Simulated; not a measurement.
# C₆H₈N₂: one species, many methods

Aim: compute C₆H₈N₂ with functionals from several rungs and with coupled cluster, and see how far each lands from CCSD(T) at the basis-set limit for the atomisation energy.

Method: functionals in def2-TZVPP, the program's frozen cores in correlated methods; program: unnamed code, Gaussian basis.

Plan: LDA (SPW92), PBE-D4, revPBE-D4, BLYP-D4, r2SCAN-D4, B97M-V, PBE0-D4, B3LYP-D4, r2SCANh-D4, r2SCAN0-D4, HSE06-D4, BHLYP-D4, CAM-B3LYP-D4, LC-ωPBE, ωB97X-V, ωB97M-V, B2PLYP, PBE-QIDH; CCSD(T)/def2-SVP; CCSD(T)/def2-TZVPP; MP2/def2-QZVPP; extrapolation to the limit; RPA on PBE.

### Step 1. The geometry

The geometry comes from an earlier relaxation with PBE0-D4 in a triple-zeta def2 set; it is a stationary point, not always the lowest conformer.

16 atoms, charge 0, spin multiplicity 1.

Atoms are counted from 1 here; the program's logs count them from 0.

Bond lengths: N1–C2 1.150 Å, C2–C3 1.455 Å, C3–C4 1.529 Å, C3–H9 1.093 Å, C3–H10 1.094 Å, C4–C5 1.518 Å, C4–H11 1.094 Å, C4–H12 1.094 Å, C5–C6 1.529 Å, C5–H13 1.094 Å, C5–H14 1.094 Å, C6–C7 1.455 Å, C6–H15 1.093 Å, C6–H16 1.094 Å, C7–N8 1.150 Å. Angles: N1–C2–C3 178.2°, C2–C3–C4 112.3°, C2–C3–H9 108.3°, C2–C3–H10 108.2°, C4–C3–H9 110.5°, C4–C3–H10 110.5°, H9–C3–H10 106.9°, C3–C4–C5 112.8°, C3–C4–H11 108.0°, C3–C4–H12 109.1°, C5–C4–H11 110.0°, C5–C4–H12 109.9°, H11–C4–H12 106.9°, C4–C5–C6 112.8°, C4–C5–H13 110.0°, C4–C5–H14 109.9°, C6–C5–H13 108.0°, C6–C5–H14 109.1° and more.

### Step 2. LDA

This LDA is Slater exchange with PW92 correlation.

File in.yaml:

```yaml
crystal:
  periodic: [false, false, false]
  atoms:
    - {symbol: N, position_ang: [3.022881, 0.289841, -1.790594]}
    - {symbol: C, position_ang: [2.030348, 0.796015, -1.507159]}
    - {symbol: C, position_ang: [0.759349, 1.397112, -1.132870]}
    - {symbol: C, position_ang: [-0.242672, 0.362284, -0.621444]}
    - {symbol: C, position_ang: [0.242712, -0.362296, 0.621423]}
    - {symbol: C, position_ang: [-0.759372, -1.397081, 1.132851]}
    - {symbol: C, position_ang: [-2.030345, -0.795990, 1.507215]}
    - {symbol: N, position_ang: [-3.022864, -0.289851, 1.790757]}
    - {symbol: H, position_ang: [0.357725, 1.920692, -2.004295]}
    - {symbol: H, position_ang: [0.952195, 2.154635, -0.366814]}
    - {symbol: H, position_ang: [-1.183192, 0.878407, -0.409512]}
    - {symbol: H, position_ang: [-0.448575, -0.360906, -1.416667]}
    - {symbol: H, position_ang: [1.183212, -0.878477, 0.409522]}
    - {symbol: H, position_ang: [0.448670, 0.360915, 1.416604]}
    - {symbol: H, position_ang: [-0.357770, -1.920753, 2.004239]}
    - {symbol: H, position_ang: [-0.952300, -2.154537, 0.366753]}
basis:
  gaussian: {orbitals: def2-TZVPP}
hamiltonian: {xc: lda}
output: {orbitals: {seedname: orbitals}}
```

Launch:

```
$ dft run in.yaml --threads 2 --pin off --events-out ev --progress --plain --max-ram 32768MiB --backend cuda --devices 0, --max-vram 18GiB
```

Further steps of the session: PBE-D4 (GGA); revPBE-D4 (GGA); BLYP-D4 (GGA); r2SCAN-D4 (meta-GGA); B97M-V (meta-GGA); PBE0-D4 (hybrid); B3LYP-D4 (hybrid); r2SCANh-D4 (hybrid); r2SCAN0-D4 (hybrid); HSE06-D4 (hybrid); BHLYP-D4 (hybrid); CAM-B3LYP-D4 (range-separated); LC-ωPBE (range-separated); ωB97X-V (range-separated); ωB97M-V (range-separated); B2PLYP (double hybrid); PBE-QIDH (double hybrid); CCSD(T) in def2-SVP; CCSD(T) in def2-TZVPP; MP2 in def2-QZVPP; RPA on PBE orbitals.

**Question.** What will the summary of the whole plan be? Wanted: atomisation energy, CCSD(T)/CBS; farthest beyond LDA; mean size of error, GGA; mean size of error, meta-GGA; mean size of error, hybrid; mean size of error, range-separated; mean size of error, double hybrid; gap, smallest and largest; T1 diagnostic.

The runs gave:

| quantity | value |
| --- | --- |
| atomisation energy, CCSD(T)/CBS | 73.390 eV |
| functionals within 0.367 eV (0.5 %) | r2SCAN-D4, B97M-V, B3LYP-D4, LC-ωPBE, ωB97X-V, B2PLYP, PBE-QIDH |
| farthest beyond LDA | PBE-D4 (+2.688 eV) |
| mean size of error, GGA | 1.340 eV |
| mean size of error, meta-GGA | 0.139 eV |
| mean size of error, hybrid | 1.019 eV |
| mean size of error, range-separated | 0.393 eV |
| mean size of error, double hybrid | 0.154 eV |
| gap, smallest and largest | 7.26 eV (LDA (SPW92)), 14.71 eV (LC-ωPBE) |
| T1 diagnostic | 0.0119 |
| triples share of the correlation energy | 4.5 % |

**Reading.** LDA overbinds by 11.283 eV (15 %). PBE-D4 is off by +2.688 eV. Double hybrids carry the basis error of their MP2 part in triple zeta, and no dispersion term here, so their miss is partly the set-up's. The rungs meta-GGA, double hybrid miss on average by less than the doubt on the reference (0.367 eV), so they tie. Misses under about 0.367 eV are within the doubt on the reference itself, which lacks core-valence correlation, relativity and higher excitations. Hartree-Fock recovers 72 % of the binding; the rest is correlation. CCSD(T) in def2-SVP is off by -2.960 eV, which most functionals beat. The gap grows from 7.3 to 14.7 eV across the functionals, mostly with the share of exact exchange. Against the measured enthalpy of formation, CCSD(T)/CBS is off by +0.312 eV and PBE-D4 by -2.376 eV. Left out at every level are anharmonicity, which would lower the calculated values a little, and the spin-orbit lowering of the C atoms, which would raise them a little; core-valence correlation, missing in the reference, would lower it.

**Sources of the measured values.**

From CRC Handbook of Chemistry and Physics, for the gas of C6H8N2 at 298.15 K: enthalpy of formation 149.5 kJ/mol.

Cost: 23 of the runs behind this (inputs of 16 atoms) needed 2.9 s to 2.7 min of wall time each (median 4.4 s), on one NVIDIA H100 GPU, with 2 threads of AMD EPYC 7R13. Among them: BLYP-D4/def2-TZVPP single point, 2.9 s; CAM-B3LYP-D4/def2-TZVPP single point, 3.7 s; wB97X-V/def2-TZVPP single point, 4.2 s; CCSD(T)/def2-SVP single point, 4.4 s; B3LYP-D4/def2-TZVPP single point, 5.5 s; PBE0-D4/def2-TZVP vibrational analysis, 2.7 min. The times give a sense of scale, and aren't a controlled comparison. The hosts and some GPUs were shared, and the program was a development build.
